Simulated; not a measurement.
# Co2Si3Ru: a trial structure relaxed, part 2 of 2

Aim: relax a trial structure of Co2Si3Ru and see where it ends.

DFT PBE, scalar-relativistic, plane waves, PAW.

**4. Relaxation on the finer mesh**

The end of the coarse run is made exact in the group found at a tolerance of 0.06 Å and reduced to its primitive cell. The moments had died out, so spin is switched off.

input.yaml

```yaml
crystal:
  lattice:
    - [2.8913381298, 0.0, 0.0]
    - [0.0, 2.8913381298, 0.0]
    - [0.0, 0.0, 8.2007362037]
  atoms:
    - { symbol: Co, position: [0.0, 0.0, 0.3397732437] }
    - { symbol: Co, position: [0.0, 0.0, 0.6602267563] }
    - { symbol: Si, position: [0.5, 0.5, 0.1819289699] }
    - { symbol: Si, position: [0.5, 0.5, 0.5] }
    - { symbol: Si, position: [0.5, 0.5, 0.8180710301] }
    - { symbol: Ru, position: [0.0, 0.0, 0.0] }
basis:
  ecutwfc: 420
kpoints:
  mp_grid: { grid: [14, 14, 6] }
hamiltonian:
  xc: pbe
scf:
  occupations: { method: gaussian, width: 0.1 }
output:
  forces: true
  stress: true
  eigenvalues: true
relax:
  adjacent_minimum: "off"
  f_tol: 0.01
  max_steps: 80
  cell: { stress_tol: 0.05 }
```

Run with:

```bash
dft run input.yaml --threads 1 --pin off --max-ram 2560MiB --backend cpu --events-out ev --progress --plain --runs-dir out
```

Log:

```text
Warning: RAYON_NUM_THREADS=1 ignored (pool sized by the plan → 1); use --threads N
Engine: dft, aarch64-unknown-linux-gnu
Pseudopotentials: kind: paw
Pseudopotential: Co, paw, valence charge 17, recommended cutoff 420 eV (normal), Co.paw
Pseudopotential: Si, paw, valence charge 4, recommended cutoff 420 eV (normal), Si.paw
Pseudopotential: Ru, paw, valence charge 16, recommended cutoff 420 eV (normal), Ru.paw
Functional definition: PBE
  parameter kappa = 0.804
  parameter beta = 0.06672455060314922
  exchange = pbe_x(kappa = kappa, mu = beta*pi^2/3)
  correlation = pbe_c(beta = beta)
Crystal: 6 atoms, lattice volume = 68.557 Å³
Basis set: ecut = 420 eV, 1359 PW (Γ), exchange–correlation on 40×40×120 points (8 copies of the dense FFT grid, shifted against one another)
Bands: 38, of which v1, the nominal top of the filled ones, is band 31 counted from 1 (30 counted from 0)
Symmetry: 16 space group operations
Space group: P4/mmm (ITA 123), of the structure as read, at distance tolerance 4.1e-5 Å
k-points: 144 of 1176
Non-local potential: Co, projectors of the file, l = 0: 3, l = 1: 2, l = 2: 3, l = 3: 1
Non-local potential: Si, projectors of the file, l = 0: 2, l = 1: 2, l = 2: 2
Non-local potential: Ru, projectors of the file, l = 0: 3, l = 1: 2, l = 2: 2, l = 3: 1
PAW form: soft (Blöchl's): semilocal exchange-correlation on the pseudo side does not see the compensation charge
PAW one-centre angular grid: Co, 590 points (default); XC on 64 Gauss nodes
PAW one-centre angular grid: Si, 110 points (default); XC on 64 Gauss nodes
PAW one-centre angular grid: Ru, 590 points (default); XC on 64 Gauss nodes
Initial density: superposition of atomic densities (neutral atoms: chi_scale 0, normalization atom), corrected by the library's trained network
Initial wavefunctions: pseudopotential atomic-orbital guess
Functional: x = pbe(κ = 0.804, μ = 0.2195149727645171), c = pbe(β = 0.06672455060314922)
SCF iter   1: F=—  HF=-18041.174339 eV  |F-HF|=—  |Δ(HF+E_count)|=         —  Δρ=7.30e-3  dr2=3.39e-2  ethr=1.77e-3  ⟨swp⟩=6.6  Hψ=22037  notcnv=0
preconditioner: auto → Kerker (q_TF=auto, 2.683 Å⁻¹)  [metal: Δε(μ)=0.004 eV  Ē_g=6.781 eV  σ=0.100 eV  W_gap=0.02  n_scr=26 (ndim 8)  ℏωp=27.6 eV  f_vac=0.000  D(μ)=3.37/eV (n_scr^D=26)]
SCF iter   2: F=—  HF=-18041.170216 eV  |F-HF|=—  |Δ(HF+E_count)|=   4.12e-3  Δρ=3.89e-3  dr2=1.10e-2  ethr=5.47e-5  ⟨swp⟩=1.2  Hψ=6657  notcnv=0
SCF iter   3: F=—  HF=-18041.168905 eV  |F-HF|=—  |Δ(HF+E_count)|=   1.31e-3  Δρ=7.76e-4  dr2=1.19e-3  ethr=1.77e-5  ⟨swp⟩=1.9  Hψ=7110  notcnv=0
SCF iter   4: F=—  HF=-18041.168828 eV  |F-HF|=—  |Δ(HF+E_count)|=   7.68e-5  Δρ=2.29e-4  dr2=2.99e-4  ethr=1.93e-6  ⟨swp⟩=1.2  Hψ=5343  notcnv=0
SCF iter   5: F=—  HF=-18041.168798 eV  |F-HF|=—  |Δ(HF+E_count)|=   2.98e-5  Δρ=3.09e-4  dr2=9.51e-5  ethr=4.82e-7  ⟨swp⟩=2.4  Hψ=7973  notcnv=0
SCF iter   6: F=—  HF=-18041.168774 eV  |F-HF|=—  |Δ(HF+E_count)|=   2.42e-5  Δρ=2.99e-5  dr2=9.91e-7  ethr=1.53e-7  ⟨swp⟩=1.3  Hψ=5400  notcnv=0
SCF iter   7: F=—  HF=-18041.168774 eV  |F-HF|=—  |Δ(HF+E_count)|=   1.16e-8  Δρ=2.13e-5  dr2=2.38e-7  ethr=1.60e-9  ⟨swp⟩=2.1  Hψ=8129  notcnv=0
SCF iter   8: F=-18041.168774 eV  HF=-18041.168774 eV  |F-HF|=2.63e-8  |Δ(HF+E_count)|=   2.87e-8  Δρ=5.89e-6  dr2=1.95e-8  ethr=1.61e-10  ⟨swp⟩=8.1  Hψ=21709  notcnv=0
SCF 1 converged in 8 iterations: F = -18041.168774 eV  dr2 = 1.95e-8
relax step   1: F+E_penalty+E_count = -18041.16877367 eV  Δ(F+E_penalty+E_count) = +0.000e0 eV  max|allowed force component| = 1.890e-1 eV/Å  Δτ_max = 0.0000 Å  P = -0.324 GPa  Ω = 68.557 Å³  (8 SCF iters, dr2 threshold 1.00e-7 eV, accepted)
Crystal: 6 atoms, lattice volume = 68.448 Å³
Initial density: handed on by an earlier stage of this run
Initial wavefunctions: those handed on with the density
iter 1 solved again at ethr=3.86e-6 eV; its pass at ethr=3.10e-3 eV (dr2=2.39e-3 eV) is discarded
SCF iter   1: F=—  HF=-18041.171903 eV  |F-HF|=—  |Δ(HF+E_count)|=         —  Δρ=8.65e-4  dr2=2.39e-3  ethr=3.86e-6  ⟨swp⟩=2.1  Hψ=23221  notcnv=0
preconditioner: auto → Kerker (q_TF=auto, 2.684 Å⁻¹)  [metal: Δε(μ)=0.010 eV  Ē_g=6.792 eV  σ=0.100 eV  W_gap=0.05  n_scr=26 (ndim 8)  ℏωp=27.7 eV  f_vac=0.000  D(μ)=3.29/eV (n_scr^D=26)]
SCF iter   2: F=—  HF=-18041.171727 eV  |F-HF|=—  |Δ(HF+E_count)|=   1.76e-4  Δρ=4.93e-4  dr2=1.02e-3  ethr=3.85e-6  ⟨swp⟩=1.0  Hψ=5472  notcnv=0
SCF iter   3: F=—  HF=-18041.171586 eV  |F-HF|=—  |Δ(HF+E_count)|=   1.41e-4  Δρ=9.38e-5  dr2=4.25e-5  ethr=1.64e-6  ⟨swp⟩=2.0  Hψ=6466  notcnv=0
SCF iter   4: F=—  HF=-18041.171558 eV  |F-HF|=—  |Δ(HF+E_count)|=   2.85e-5  Δρ=3.63e-5  dr2=3.11e-6  ethr=6.85e-8  ⟨swp⟩=1.6  Hψ=6007  notcnv=0
iter 5 did not close the SCF: its close was put off for the readings that it lacked (scf_convergence_deferred on its scf_iter line)
SCF iter   5: F=-18041.171557 eV  HF=-18041.171557 eV  |F-HF|=5.30e-7  |Δ(HF+E_count)|=   4.09e-7  Δρ=2.61e-5  dr2=5.54e-7  ethr=5.02e-9  ⟨swp⟩=2.1  Hψ=7272  notcnv=0
SCF iter   6: F=-18041.171557 eV  HF=-18041.171557 eV  |F-HF|=5.48e-8  |Δ(HF+E_count)|=   6.01e-8  Δρ=5.92e-6  dr2=5.59e-8  ethr=8.94e-10  ⟨swp⟩=2.8  Hψ=19435  notcnv=0
SCF 2 converged in 6 iterations: F = -18041.171557 eV  dr2 = 5.59e-8
relax step   2: F+E_penalty+E_count = -18041.17155717 eV  Δ(F+E_penalty+E_count) = -2.783e-3 eV  max|allowed force component| = 9.657e-2 eV/Å  Δτ_max = 0.0062 Å  P = +0.079 GPa  Ω = 68.448 Å³  energy of the carried Pulay correction = +5.458e-5 eV  (6 SCF iters, dr2 threshold 6.00e-7 eV, accepted)
Crystal: 6 atoms, lattice volume = 68.508 Å³
iter 1 solved again at ethr=4.32e-6 eV; its pass at ethr=3.10e-3 eV (dr2=2.68e-3 eV) is discarded
SCF iter   1: F=—  HF=-18041.172675 eV  |F-HF|=—  |Δ(HF+E_count)|=         —  Δρ=8.77e-4  dr2=2.61e-3  ethr=4.32e-6  ⟨swp⟩=1.4  Hψ=19458  notcnv=0
preconditioner: auto → Kerker (q_TF=auto, 2.683 Å⁻¹)  [metal: Δε(μ)=0.013 eV  Ē_g=6.785 eV  σ=0.100 eV  W_gap=0.07  n_scr=26 (ndim 8)  ℏωp=27.7 eV  f_vac=0.000  D(μ)=3.24/eV (n_scr^D=26)]
SCF iter   2: F=—  HF=-18041.172431 eV  |F-HF|=—  |Δ(HF+E_count)|=   2.44e-4  Δρ=5.45e-4  dr2=1.21e-3  ethr=4.21e-6  ⟨swp⟩=1.0  Hψ=5472  notcnv=0
SCF iter   3: F=—  HF=-18041.172231 eV  |F-HF|=—  |Δ(HF+E_count)|=   2.01e-4  Δρ=9.53e-5  dr2=1.76e-5  ethr=1.95e-6  ⟨swp⟩=2.0  Hψ=7105  notcnv=0
SCF iter   4: F=—  HF=-18041.172203 eV  |F-HF|=—  |Δ(HF+E_count)|=   2.77e-5  Δρ=3.22e-5  dr2=2.35e-6  ethr=2.84e-8  ⟨swp⟩=2.0  Hψ=7029  notcnv=0
SCF iter   5: F=—  HF=-18041.172203 eV  |F-HF|=—  |Δ(HF+E_count)|=   3.50e-7  Δρ=2.60e-5  dr2=8.51e-7  ethr=3.80e-9  ⟨swp⟩=2.4  Hψ=8588  notcnv=0
SCF iter   6: F=-18041.172202 eV  HF=-18041.172202 eV  |F-HF|=2.96e-8  |Δ(HF+E_count)|=   5.97e-8  Δρ=7.52e-6  dr2=3.37e-8  ethr=9.40e-10  ⟨swp⟩=4.6  Hψ=17621  notcnv=0
SCF 3 converged in 6 iterations: F = -18041.172202 eV  dr2 = 3.37e-8
relax step   3: F+E_penalty+E_count = -18041.17220247 eV  Δ(F+E_penalty+E_count) = -6.453e-4 eV  max|allowed force component| = 5.185e-3 eV/Å  Δτ_max = 0.0054 Å  P = -0.098 GPa  Ω = 68.508 Å³  energy of the carried Pulay correction = +2.429e-5 eV  (6 SCF iters, dr2 threshold 5.83e-7 eV, accepted)
Crystal: 6 atoms, lattice volume = 68.478 Å³
iter 1 solved again at ethr=4.51e-8 eV; its pass at ethr=3.10e-3 eV (dr2=2.79e-5 eV) is discarded
SCF iter   1: F=—  HF=-18041.172260 eV  |F-HF|=—  |Δ(HF+E_count)|=         —  Δρ=1.37e-4  dr2=2.85e-5  ethr=4.51e-8  ⟨swp⟩=2.0  Hψ=24055  notcnv=0
preconditioner: auto → Kerker (q_TF=auto, 2.683 Å⁻¹)  [metal: Δε(μ)=0.010 eV  Ē_g=6.788 eV  σ=0.100 eV  W_gap=0.05  n_scr=26 (ndim 8)  ℏωp=27.7 eV  f_vac=0.000  D(μ)=3.23/eV (n_scr^D=26)]
SCF iter   2: F=—  HF=-18041.172236 eV  |F-HF|=—  |Δ(HF+E_count)|=   2.37e-5  Δρ=7.08e-5  dr2=9.66e-6  ethr=4.51e-8  ⟨swp⟩=1.0  Hψ=5473  notcnv=0
SCF iter   3: F=—  HF=-18041.172235 eV  |F-HF|=—  |Δ(HF+E_count)|=   1.37e-6  Δρ=1.63e-5  dr2=9.66e-7  ethr=1.56e-8  ⟨swp⟩=1.2  Hψ=5624  notcnv=0
iter 4 did not close the SCF: its close was put off for the readings that it lacked (scf_convergence_deferred on its scf_iter line)
SCF iter   4: F=-18041.172234 eV  HF=-18041.172234 eV  |F-HF|=6.25e-8  |Δ(HF+E_count)|=   1.41e-7  Δρ=6.04e-6  dr2=7.19e-8  ethr=1.56e-9  ⟨swp⟩=1.4  Hψ=5707  notcnv=0
iter 5 did not close the SCF: its close was put off for the readings that it lacked (scf_convergence_deferred on its scf_iter line)
SCF iter   5: F=-18041.172234 eV  HF=-18041.172234 eV  |F-HF|=1.53e-8  |Δ(HF+E_count)|=   1.12e-8  Δρ=5.41e-6  dr2=1.78e-8  ethr=1.16e-10  ⟨swp⟩=2.1  Hψ=7551  notcnv=0
SCF iter   6: F=-18041.172234 eV  HF=-18041.172234 eV  |F-HF|=2.10e-9  |Δ(HF+E_count)|=  8.88e-10  Δρ=8.14e-7  dr2=2.31e-9  ethr=2.88e-11  ⟨swp⟩=2.0  Hψ=17343  notcnv=0
SCF 4 converged in 6 iterations: F = -18041.172234 eV  dr2 = 2.31e-9
relax step   4: F+E_penalty+E_count = -18041.17223447 eV  Δ(F+E_penalty+E_count) = -3.200e-5 eV  max|allowed force component| = 3.096e-3 eV/Å  Δτ_max = 0.0004 Å  P = +0.008 GPa  Ω = 68.478 Å³  energy of the carried Pulay correction = +3.942e-5 eV  (6 SCF iters, dr2 threshold 8.06e-8 eV, accepted)
Initial wavefunctions: pseudopotential atomic-orbital guess (no wavefunctions were taken with the density)
iter 1 solved again at ethr=7.51e-7 eV; its pass at ethr=3.10e-3 eV (dr2=4.65e-4 eV) is discarded
SCF iter   1: F=—  HF=-18041.172215 eV  |F-HF|=—  |Δ(HF+E_count)|=         —  Δρ=5.57e-6  dr2=6.53e-9  ethr=7.51e-7  ⟨swp⟩=3.0  Hψ=33829  notcnv=0
eigensolver tolerance schedule: the retry pair's looser diagonalisation over-reported the residual by 71244.27 of it (diagonalisation noise at an unbounded share of the residual, at the tolerance the schedule requests for it); recorded, not acted on — ethr = c·dr2/N_el stays at c = 1.0e-1
preconditioner: auto → Kerker (q_TF=auto, 2.683 Å⁻¹)  [metal: Δε(μ)=0.010 eV  Ē_g=6.788 eV  σ=0.100 eV  W_gap=0.06  n_scr=26 (ndim 8)  ℏωp=27.7 eV  f_vac=0.000  D(μ)=3.23/eV (n_scr^D=26)]
SCF iter   2: F=—  HF=-18041.172193 eV  |F-HF|=—  |Δ(HF+E_count)|=   2.14e-5  Δρ=4.98e-6  dr2=8.65e-9  ethr=1.05e-11  ⟨swp⟩=3.7  Hψ=14562  notcnv=0
SCF iter   3: F=—  HF=-18041.172193 eV  |F-HF|=—  |Δ(HF+E_count)|=  4.29e-10  Δρ=1.44e-6  dr2=1.53e-9  ethr=1.05e-11  ⟨swp⟩=1.0  Hψ=5472  notcnv=0
SCF iter   4: F=—  HF=-18041.172193 eV  |F-HF|=—  |Δ(HF+E_count)|=  1.35e-10  Δρ=2.29e-7  dr2=1.40e-10  ethr=2.46e-12  ⟨swp⟩=1.2  Hψ=5616  notcnv=0
iter 5 did not close the SCF: its close was put off for the readings that it lacked (scf_convergence_deferred on its scf_iter line)
SCF iter   5: F=-18041.172193 eV  HF=-18041.172193 eV  |F-HF|=1.46e-11  |Δ(HF+E_count)|=  3.64e-12  Δρ=1.40e-7  dr2=2.41e-11  ethr=1.00e-12  ⟨swp⟩=1.0  Hψ=5472  notcnv=0
SCF iter   6: F=-18041.172193 eV  HF=-18041.172193 eV  |F-HF|=0.00e0  |Δ(HF+E_count)|=    0.00e0  Δρ=7.87e-8  dr2=4.44e-12  ethr=1.00e-12  ⟨swp⟩=2.6  Hψ=16438  notcnv=0
SCF 5 converged in 6 iterations: F = -18041.172193 eV  dr2 = 4.44e-12
relax step   5: F+E_penalty+E_count = -18041.17219313 eV  Δ(F+E_penalty+E_count) = +4.134e-5 eV  max|allowed force component| = 3.113e-3 eV/Å  Δτ_max = 0.0000 Å  P = +0.008 GPa  Ω = 68.478 Å³  stress off target by 9.97e-3 GPa  SCF on the basis re-selected at this cell (its energy is not comparable with the rows above)  (6 SCF iters)
basis re-selected at this cell: Δ(F+E_penalty+E_count) = +4.134e-5 eV, ΔP = -0.000 GPa vs the last step (what re-selecting the basis moved, of the pressure what is left beyond the Pulay correction that the steps carried, after the strain that the cell walked since its last selection, with what the two solves' SCF thresholds leave and, on support functions, any second-order correction that the steps lacked; it is no measure of the basis error at this ecutwfc). This SCF's stress stands 9.97e-3 GPa from its target on what of the cell is left free (relax.cell.stress_tol is 5.00e-2 GPa) and its largest allowed force component is 3.11e-3 eV/Å (relax.f_tol is 1.00e-2 eV/Å): within both
SCF converged after 6 iterations
Free energy (F): -18041.172193 eV
Harris-Foulkes:  -18041.172193 eV  (|F-HF|=0.00e0)
Internal energy: -18041.156064 eV  (E = F + TS)
E sigma→0 (E₀):  -18041.164128 eV
Entropy (-TS):   -0.016129 eV (-2.688 meV/atom)
Fermi energy:    17.970744 eV
--- Per-component energies (eV) ---
  E_band       = -527.890356
  E_kinetic    = 1568.217194
  E_local      = -8782.128799  (includes V_loc(G=0)·N_el)
  E_nonlocal   = 1330.977193
  E_hartree    = 3687.457250
  E_xc         = -682.963583
  E_vxc        = -802.123163  (∫ρ·V_xc dr)
  E_paw        = -8035.320379  (= ΣΔE_a)
  E_vpaw       = -1217.746992  (= ΣTr[D̂ρ^β])
  E_aug_tail   = -0.000102  (compensation charges beyond the density's cutoff)
  E_ewald      = -7127.394838
  E_smearing   = -0.016129  (= −TS)
  E_closure    = 0.000000  (closes the sum)
  Σ components = -18041.172193   (vs F -18041.172193, Δ=0.00e0)
--- Forces (eV/Å), atoms counted from 1 ---
  atom   1  Co     0.00000000     0.00000000     0.00128381
  atom   2  Co     0.00000000     0.00000000    -0.00128381
  atom   3  Si     0.00000000     0.00000000     0.00311273
  atom   4  Si     0.00000000     0.00000000     0.00000000
  atom   5  Si     0.00000000     0.00000000    -0.00311273
  atom   6  Ru     0.00000000    -0.00000000     0.00000000
  max |Σ_I F_I| component: 9.86e-32 eV/Å
--- Stress (GPa, compression-positive) ---
        0.006272       0.000000       0.000000
        0.000000       0.006272       0.000000
        0.000000       0.000000       0.009973
  P = ⅓ Tr σ = 0.0075 GPa (0.075 kbar)
--- Band table (eV; the first three rows and the last of 144) ---
  k-point 0: bands = ["-77.0345", "-77.0293", "-54.9337", "-40.4441", "-40.3882", "-40.3145", "-40.3145", "-40.3093", "-40.3093", "-25.0528", "-24.8399", "-24.8399", "4.1615", "6.2550", "6.6600", "11.7137", "12.1592", "13.1941", "14.0061", "14.6433", "15.0601", "15.2632", "15.2632", "15.5599", "15.5599", "16.6305", "16.7722", "16.9553", "16.9553", "17.3718", "18.0596", "18.6505", "20.1777", "20.1777", "22.1451", "23.5620", "23.5620", "23.6868"]
  k-point 1: bands = ["-77.0345", "-77.0292", "-54.9337", "-40.4441", "-40.3881", "-40.3145", "-40.3145", "-40.3093", "-40.3093", "-25.0527", "-24.8398", "-24.8398", "4.2202", "5.7828", "7.2250", "11.0276", "12.6809", "13.1977", "14.0431", "14.6141", "15.0878", "15.1824", "15.1824", "15.7017", "15.7017", "16.6331", "16.7689", "16.8587", "16.8587", "17.3726", "18.1337", "18.7074", "20.3231", "20.3231", "21.7996", "22.7804", "22.7804", "24.2500"]
  k-point 2: bands = ["-77.0345", "-77.0292", "-54.9337", "-40.4442", "-40.3881", "-40.3145", "-40.3145", "-40.3093", "-40.3093", "-25.0528", "-24.8398", "-24.8398", "4.3843", "5.2745", "7.9973", "10.1373", "13.0974", "13.2049", "14.1308", "14.5637", "15.0894", "15.0894", "15.1350", "15.9706", "15.9706", "16.6165", "16.6165", "16.6387", "16.7618", "17.3741", "18.3092", "18.8797", "20.7100", "20.7100", "21.0894", "22.0202", "22.0202", "24.2033"]
  k-point 143: bands = ["-77.0293", "-77.0243", "-54.8842", "-40.4365", "-40.3817", "-40.3486", "-40.3486", "-40.3427", "-40.3427", "-25.1013", "-25.1013", "-24.9848", "9.1652", "9.6223", "11.4778", "11.4778", "11.7846", "12.4644", "12.4644", "13.0228", "13.0228", "14.3629", "14.7487", "15.6943", "16.4787", "16.4787", "16.9935", "16.9935", "17.4193", "17.4621", "17.8170", "18.8491", "18.9816", "19.4013", "19.5431", "19.9421", "19.9421", "20.0071"]
--- Relaxed structure (4 steps of the walk, 4 accepted, 1 SCFs on fresh bases) ---
  F+E_penalty+E_count = -18041.17219313 eV   max|allowed force component| = 3.113e-3 eV/Å   (the final SCF, on the basis selected at the relaxed cell)
  cell:  # Å, volume = 68.4782 Å³
    - [2.888767014641473, 0.0, 0.0]
    - [-4.889566549982348e-35, 2.888767014641473, 0.0]
    - [0.0, 0.0, 8.205921401358447]
  atoms:
    - { symbol: Co, position: [1.7621273448140218e-34, -2.1618001818433938e-35, 0.34080088016442767] }
    - { symbol: Co, position: [1.7585496414037494e-34, -2.1357805206777763e-35, 0.6591991198355724] }
    - { symbol: Si, position: [0.5, 0.5, 0.1808078683552183] }
    - { symbol: Si, position: [0.5, 0.5, 0.49999999999999994] }
    - { symbol: Si, position: [0.5, 0.5, 0.8191921316447817] }
    - { symbol: Ru, position: [-2.5899862309000875e-34, 2.8632468807665e-35, 1.7627720984307645e-20] }
```

Run time: 1.7 min. Hardware: 1 thread of Arm Neoverse V2, shared host; peak memory 0.56 GiB.

Relaxation path:

```csv
step,energy from step 1 (eV/cell),largest force component (eV/Å),pressure (GPa),volume (Å³)
1,0.0000,0.1890,-0.32,68.56
2,-0.0028,0.0966,0.08,68.45
3,-0.0034,0.0052,-0.10,68.51
4,-0.0035,0.0031,0.01,68.48
5,-0.0034,0.0031,0.01,68.48
```

Step 1 is the start. Step 5 repeats the geometry before it on a plane-wave basis chosen anew for that cell, so its energy need not be comparable with the rows above.

|  | before | after | change |
| --- | --- | --- | --- |
| a (Å) | 2.891 | 2.889 | -0.1 % |
| b (Å) | 2.891 | 2.889 | -0.1 % |
| c (Å) | 8.201 | 8.206 | +0.1 % |
| volume (Å³/atom) | 11.43 | 11.41 | -0.1 % |
| shortest distance (Å) | 2.420 | 2.425 | +0.2 % |
| space group (0.01 Å) | P4/mmm | P4/mmm | same |

Forces and stress were held to the start's 16 operations: a distortion of lower symmetry was not tested.

**5. What came out**

What follows sums up all 2 parts. Changes of volume or cell count from the first structure of part 1.

| quantity | value |
| --- | --- |
| symmetry at the end (tolerance 0.05 Å) | space group P4/mmm (No. 123) |
| conventional cell | a = 2.889 Å, b = 2.889 Å, c = 8.206 Å, α = 90.00°, β = 90.00°, γ = 90.00° |
| volume | 11.41 Å³/atom |
| energy over the elements | -0.46 eV/atom |
| gap on the mesh | none (metal) |

In words: The space group P4/mmm (No. 123) is kept, and the volume per atom shrinks by 14.3 % from the first guess. A negative formation energy is needed for stability but isn't enough; other structures and compounds were not set against it here. No finished test with a distortion of lower symmetry is shown, so the end may be a saddle point. Other magnetic orders were not searched.
